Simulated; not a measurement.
# SiGeNH (singlet): correlated methods under varied settings

What do other methods and options give for SiGeNH (singlet) at this geometry, and how long do they take?

Method: the settings change from run to run; program: unnamed code, Gaussian basis.

14 further runs of the same task are left out: 3 for a known fault of the program, 1 that didn't finish, 10 set aside as unsound or not needed.

## (1) The system

The geometry is a PBE0/def2-TZVP stationary point (not a proven minimum). No spin-orbit coupling is included. The filled d shell of Ge may be among the frozen orbitals whatever the setting's name suggests; the logs give the count.

4 atoms, charge 0, spin multiplicity 1.

Atoms are counted from 1 here; the program's logs count them from 0.

Bond lengths: Ge1–N2 1.875 Å, N2–Si3 1.681 Å, N2–H4 1.061 Å. Angles: Ge1–N2–Si3 170.1°, Ge1–N2–H4 84.9°, Si3–N2–H4 105.0°.

Geometry (Å):

```xyz
4
GeHNSi
Ge    0.0000    0.3193    1.7783
N     0.0000    0.1855   -0.0919
Si    0.0000    0.3568   -1.7637
H     0.0000   -0.8616    0.0772
```

## (2) HF/def2-SVPD

in.yaml reads:

```yaml
crystal:
  periodic: [false, false, false]
  atoms:
    - {symbol: Ge, position_ang: [0.000000, 0.319253, 1.778323]}
    - {symbol: N, position_ang: [0.000000, 0.185537, -0.091861]}
    - {symbol: Si, position_ang: [0.000000, 0.356811, -1.763653]}
    - {symbol: H, position_ang: [0.000000, -0.861601, 0.077191]}
basis:
  gaussian: {orbitals: def2-SVPD}
magnetization: {spin_polarized: false}
hamiltonian: {xc: hf, pseudopotentials: {relativity: scalar}}
scf: {lower_state_search: light}
output: {forces: true, orbitals: {seedname: orbitals}}
```

Launch:

```bash
$ dft run in.yaml --threads 1 --pin off --events-out ev --progress --plain --max-ram 2393MiB
```

Log:

```text
Functional definition: HF
  name "HF"
  cite "Fock, Z. Phys. 61, 126 (1930) doi:10.1007/BF01340294"
  parent pbe
  exchange = exact_x
  correlation = 0
867 factors; integrals over basis functions are off by at most 1.5e-3 eV
mean field evaluation 1: about -66298.7629 eV, gradient 2.8e1 eV
mean field evaluation 2: about -66298.8210 eV, gradient 2.8e1 eV
mean field evaluation 4: about -66300.6892 eV, gradient 2.5e0 eV
mean field evaluation 8: about -66300.7245 eV, gradient 3.6e-1 eV
mean field evaluation 16: about -66300.7261 eV, gradient 1.0e-5 eV
mean field evaluation 32: about -66300.6694 eV, gradient 1.6e-1 eV
mean field evaluation 64: about -66300.5138 eV, gradient 1.9e0 eV
mean field evaluation 96: about -66299.1775 eV, gradient 1.4e0 eV
mean field evaluation 128: about -66300.6259 eV, gradient 2.5e0 eV
mean field -66300.72610366 eV, -2436.5067440631 hartree, gradient 7.0e-6 eV, S^2 0.000000; 5 other end points of the search recorded, 0 dependent functions left out
the calculation of the forces begins
reference -66300.72610366 eV, -2436.5067440631 hartree; 27, 27 occupied and 63, 63 virtual orbitals, 867 factors
Total energy: -66300.72610366 eV, -2436.5067440631 hartree
Relativity: scalar
Atom 0 at     0.000000     0.319253     1.778323 Å, force    -0.000000     0.129014     0.269721 eV/Å
Atom 1 at     0.000000     0.185537    -0.091861 Å, force     0.000000    -0.357795    -1.108280 eV/Å
Atom 2 at     0.000000     0.356811    -1.763653 Å, force    -0.000000    -0.050630     0.997347 eV/Å
Atom 3 at     0.000000    -0.861601     0.077191 Å, force     0.000000     0.279411    -0.158787 eV/Å
Dipole moment:     0.000000    -0.015721    -0.321953 e Å
```

Wall time 6.5 s (1 thread of Arm Neoverse V1, shared host).

## (3) BCCD(T) on RHF/cc-pVDZ

Edit in.yaml of step 2 so:

```diff
@@ -8,6 +8,5 @@
 basis:
-  gaussian: {orbitals: def2-SVPD}
+  gaussian: {orbitals: cc-pVDZ}
 magnetization: {spin_polarized: false}
-hamiltonian: {xc: hf, pseudopotentials: {relativity: scalar}}
-scf: {lower_state_search: light}
-output: {forces: true, orbitals: {seedname: orbitals}}
+correlation: {method: bccd_t, electrons: outside_noble_gas, diis_vectors: 4}
+output: {forces: true}
```

Same command.

Log, cut to the lines that bear on the results:

```text
Functional definition: HF
  name "HF"
  cite "Fock, Z. Phys. 61, 126 (1930) doi:10.1007/BF01340294"
  parent pbe
[...]
695 factors; integrals over basis functions are off by at most 1.6e-3 eV
[...]
mean field -65828.78523822 eV, -2419.1632371514 hartree, gradient 3.3e-6 eV, S^2 0.000000; 9 other end points of the search recorded, 0 dependent functions left out; unrestricted orbitals would lower it
determinant -65828.78523822 eV, -2419.1632371514 hartree, with singles and doubles -65839.09059816 eV, -2419.5419521440 hartree
determinant -65828.66516776 eV, -2419.1588246432 hartree, with singles and doubles -65838.54473163 eV, -2419.5218919191 hartree
determinant -65828.78523822 eV, -2419.1632371514 hartree, with singles and doubles -65839.07261747 eV, -2419.5412913657 hartree
determinant -65828.66516776 eV, -2419.1588246432 hartree, with singles and doubles -65838.54708414 eV, -2419.5219783722 hartree
[...]
reference -65828.78523822 eV, -2419.1632371514 hartree; 7, 7 occupied and 37, 37 virtual orbitals, 695 factors
second order -9.46627808 eV of doubles, -0.00000000 eV of singles
cycle   1  -10.21094372 eV  change    7.6e-2 eV  update   1.0e-1
[...]
cycle  26  -10.26214764 eV  change   -1.8e-9 eV  update   1.5e-8
perturbative correction -0.73579439 eV, -0.0270399451 hartree
WARN: these amplitudes may be one of several solutions (largest doubles amplitude 0.41, level shift 1.66 eV)
[...]
Total energy: -65839.78318026 eV, -2419.5674040665 hartree
Atom 0 at     0.000000     0.319253     1.778323 Å, force    -0.000000     0.559389     0.769691 eV/Å
Atom 1 at     0.000000     0.185537    -0.091861 Å, force     0.000000    -1.166587     2.131524 eV/Å
Atom 2 at     0.000000     0.356811    -1.763653 Å, force    -0.000000     0.516931    -2.415992 eV/Å
Atom 3 at     0.000000    -0.861601     0.077191 Å, force    -0.000000     0.090267    -0.485223 eV/Å
Dipole moment:     0.000000    -0.142005     0.255083 e Å
```

It took 24 s on 1 thread of Arm Neoverse V1, shared host.

From the report: correlation -10.9979 eV; largest double amplitude 0.41. The report flags that the cluster equations may have other roots.

## (4) CCSD(T)/def2-mTZVP

Edit in.yaml of step 3 so:

```diff
@@ -8,5 +8,6 @@
 basis:
-  gaussian: {orbitals: cc-pVDZ}
+  gaussian: {orbitals: def2-mTZVP}
 magnetization: {spin_polarized: false}
-correlation: {method: bccd_t, electrons: outside_noble_gas, diis_vectors: 4}
-output: {forces: true}
+hamiltonian: {xc: {name: B3LYP}}
+correlation: {method: ccsd_t, electrons: outside_noble_gas}
+accuracy: high
```

The command is unchanged.

Log, cut to the lines that bear on the results:

```text
Functional definition: B3LYP
  name "B3LYP"
  cite "Stephens, Devlin, Chabalowski & Frisch, J. Phys. Chem. 98, 11623 (1994) doi:10.1021/j100096a001"
  cite "Becke, Phys. Rev. A 38, 3098 (1988) doi:10.1103/PhysRevA.38.3098"
  cite "Lee, Yang & Parr, Phys. Rev. B 37, 785 (1988) doi:10.1103/PhysRevB.37.785"
  cite "Vosko, Wilk & Nusair, Can. J. Phys. 58, 1200 (1980) doi:10.1139/p80-159"
[...]
1376 factors; integrals over basis functions are off by at most 4.5e-9 eV
[...]
mean field -65901.39554192 eV, -2421.8316165953 hartree, gradient 1.2e-8 eV, S^2 0.000000; 6 other end points of the search recorded, 0 dependent functions left out; unrestricted orbitals would lower it
[...]
unrestricted determinant -65831.90836421 eV, -2419.2780099146 hartree, S^2 1.0011
20 core orbitals not correlated: weight in the atoms' cores, before any rotation towards them, 0.998 or more for the frozen orbitals, at most 0.002 for the correlated occupied ones
reference -65829.17796320 eV, -2419.1776695282 hartree; 7, 7 occupied and 53, 53 virtual orbitals, 1376 factors
second order -10.29061242 eV of doubles, -0.43319655 eV of singles
cycle   1  -10.02516513 eV  change   -3.1e-1 eV  update   1.2e-1
[...]
cycle  30  -10.78589757 eV  change   6.0e-10 eV  update  7.2e-10
perturbative correction -0.79260236 eV, -0.0291275993 hartree
WARN: these amplitudes may be one of several solutions (largest doubles amplitude 0.42, level shift 2.32 eV)
Total energy: -65840.75646313 eV, -2419.6031715522 hartree
```

Wall time 29 s (1 thread of Arm Neoverse V1, shared host); peak memory 0.27 GiB.

From the report: correlation -11.5785 eV; T1 0.016; largest double amplitude 0.42. The orbitals are Kohn-Sham ones, so correlation energy and T1 don't compare with those on Hartree-Fock orbitals. The report flags that the cluster equations may have other roots.

## (5) BCCD(T) on RHF/def2-SVP

Edit in.yaml of step 4 so:

```diff
@@ -8,6 +8,6 @@
 basis:
-  gaussian: {orbitals: def2-mTZVP}
+  gaussian: {orbitals: def2-SVP}
 magnetization: {spin_polarized: false}
-hamiltonian: {xc: {name: B3LYP}}
-correlation: {method: ccsd_t, electrons: outside_noble_gas}
-accuracy: high
+correlation: {method: bccd_t, electrons: outside_noble_gas, diis_vectors: 4}
+scf: {omitted_lower_state_checks: [cluster_reference]}
+output: {forces: true}
```

Launched as before.

Log, cut to the lines that bear on the results:

```text
Functional definition: HF
  name "HF"
  cite "Fock, Z. Phys. 61, 126 (1930) doi:10.1007/BF01340294"
  parent pbe
[...]
676 factors; integrals over basis functions are off by at most 1.4e-3 eV
[...]
mean field -65818.69374530 eV, -2418.7923816269 hartree, gradient 2.2e-6 eV, S^2 0.000000; 9 other end points of the search recorded, 0 dependent functions left out; unrestricted orbitals would lower it
20 core orbitals not correlated: weight in the atoms' cores, before any rotation towards them, 0.998 or more for the frozen orbitals, at most 0.002 for the correlated occupied ones
reference -65818.69374530 eV, -2418.7923816269 hartree; 7, 7 occupied and 42, 42 virtual orbitals, 676 factors
second order -9.40439134 eV of doubles, -0.00000000 eV of singles
cycle   1  -9.46792084 eV  change   -7.5e-1 eV  update   1.4e-1
[...]
cycle  30  -10.21627930 eV  change    6.7e-9 eV  update   2.6e-8
perturbative correction -0.73617327 eV, -0.0270538688 hartree
WARN: these amplitudes may be one of several solutions (largest doubles amplitude 0.42, level shift 1.82 eV)
[...]
Total energy: -65829.64619788 eV, -2419.1948768351 hartree
Atom 0 at     0.000000     0.319253     1.778323 Å, force     0.000000     0.572015     0.418621 eV/Å
Atom 1 at     0.000000     0.185537    -0.091861 Å, force    -0.000000    -1.378471     2.028482 eV/Å
Atom 2 at     0.000000     0.356811    -1.763653 Å, force     0.000000     0.496832    -1.909792 eV/Å
Atom 3 at     0.000000    -0.861601     0.077191 Å, force     0.000000     0.309624    -0.537311 eV/Å
Dipole moment:     0.000000    -0.136481     0.239161 e Å
Checks for a lower state left out: cluster_reference
```

Run time: 11 s. Hardware: 1 thread of Arm Neoverse V1, shared host.

From the report: correlation -10.9525 eV; largest double amplitude 0.42. The report flags that the cluster equations may have other roots.

## (6) CCSD on RHF/def2-SVP

Edit in.yaml of step 5 so:

```diff
@@ -10,4 +10,3 @@
 magnetization: {spin_polarized: false}
-correlation: {method: bccd_t, electrons: outside_noble_gas, diis_vectors: 4}
-scf: {omitted_lower_state_checks: [cluster_reference]}
-output: {forces: true}
+correlation: {method: ccsd, electrons: valence}
+accuracy: high
```

Launched as before.

Log, cut to the lines that bear on the results:

```text
Functional definition: HF
  name "HF"
  cite "Fock, Z. Phys. 61, 126 (1930) doi:10.1007/BF01340294"
  parent pbe
[...]
1310 factors; integrals over basis functions are off by at most 4.6e-9 eV
[...]
mean field -65818.69389525 eV, -2418.7923871375 hartree, gradient 2.0e-8 eV, S^2 0.000000; 8 other end points of the search recorded, 0 dependent functions left out; unrestricted orbitals would lower it
determinant -65818.69389525 eV, -2418.7923871375 hartree, with singles and doubles -65832.22858805 eV, -2419.2897779236 hartree
determinant -65818.56597403 eV, -2418.7876861192 hartree, with singles and doubles -65831.68308386 eV, -2419.2697310146 hartree
determinant -65818.69389525 eV, -2418.7923871375 hartree, with singles and doubles -65832.21034985 eV, -2419.2891076820 hartree
determinant -65818.56597403 eV, -2418.7876861192 hartree, with singles and doubles -65831.68620828 eV, -2419.2698458347 hartree
[...]
unrestricted determinant -65820.53791444 eV, -2418.8601535926 hartree, S^2 1.0030
15 core orbitals not correlated: weight in the atoms' cores, before any rotation towards them, 1.000 or more for the frozen orbitals, at most 0.000 for the correlated occupied ones
reference -65818.69389525 eV, -2418.7923871375 hartree; 12, 12 occupied and 42, 42 virtual orbitals, 1310 factors
second order -13.00098628 eV of doubles, -0.00000000 eV of singles
cycle   1  -12.61366403 eV  change   -3.7e-1 eV  update   1.5e-1
[...]
cycle  31  -13.51645163 eV  change   8.3e-11 eV  update  8.1e-10
WARN: these amplitudes may be one of several solutions (largest doubles amplitude 0.42, level shift 1.82 eV)
Total energy: -65832.21034688 eV, -2419.2891075730 hartree
```

Wall time 31 s (1 thread of Arm Neoverse V1, shared host); peak memory 0.3 GiB.

From the report: correlation -13.5165 eV; T1 0.036; largest double amplitude 0.42. The report flags that the cluster equations may have other roots.

## (7) The runs in one table

 † marks a result that the program doubts.

```
                                   level         correlated  functions  energy (eV)   time
           HF/def2-SVPD (relativity set)                            90  -66300.7261  6.5 s
                BCCD(T) on RHF/cc-pVDZ †  outside noble gas         64  -65839.7832   24 s
CCSD(T)/def2-mTZVP (on B3LYP orbitals) †  outside noble gas         80  -65840.7565   29 s
               BCCD(T) on RHF/def2-SVP †  outside noble gas         69  -65829.6462   11 s
                  CCSD on RHF/def2-SVP †            valence         69  -65832.2103   31 s
```

## (8) What came out

| quantity | value |
| --- | --- |
| runs | 5 |
| quickest | HF/def2-SVPD (relativity set), 6.5 s |
| slowest | CCSD on RHF/def2-SVP †, 31 s |

Total energies in different bases, with other cores or another treatment of relativity can't be set against each other. CCSD on RHF/def2-SVP † took 5 times as long as HF/def2-SVPD (relativity set); the jobs differ in more than the method.
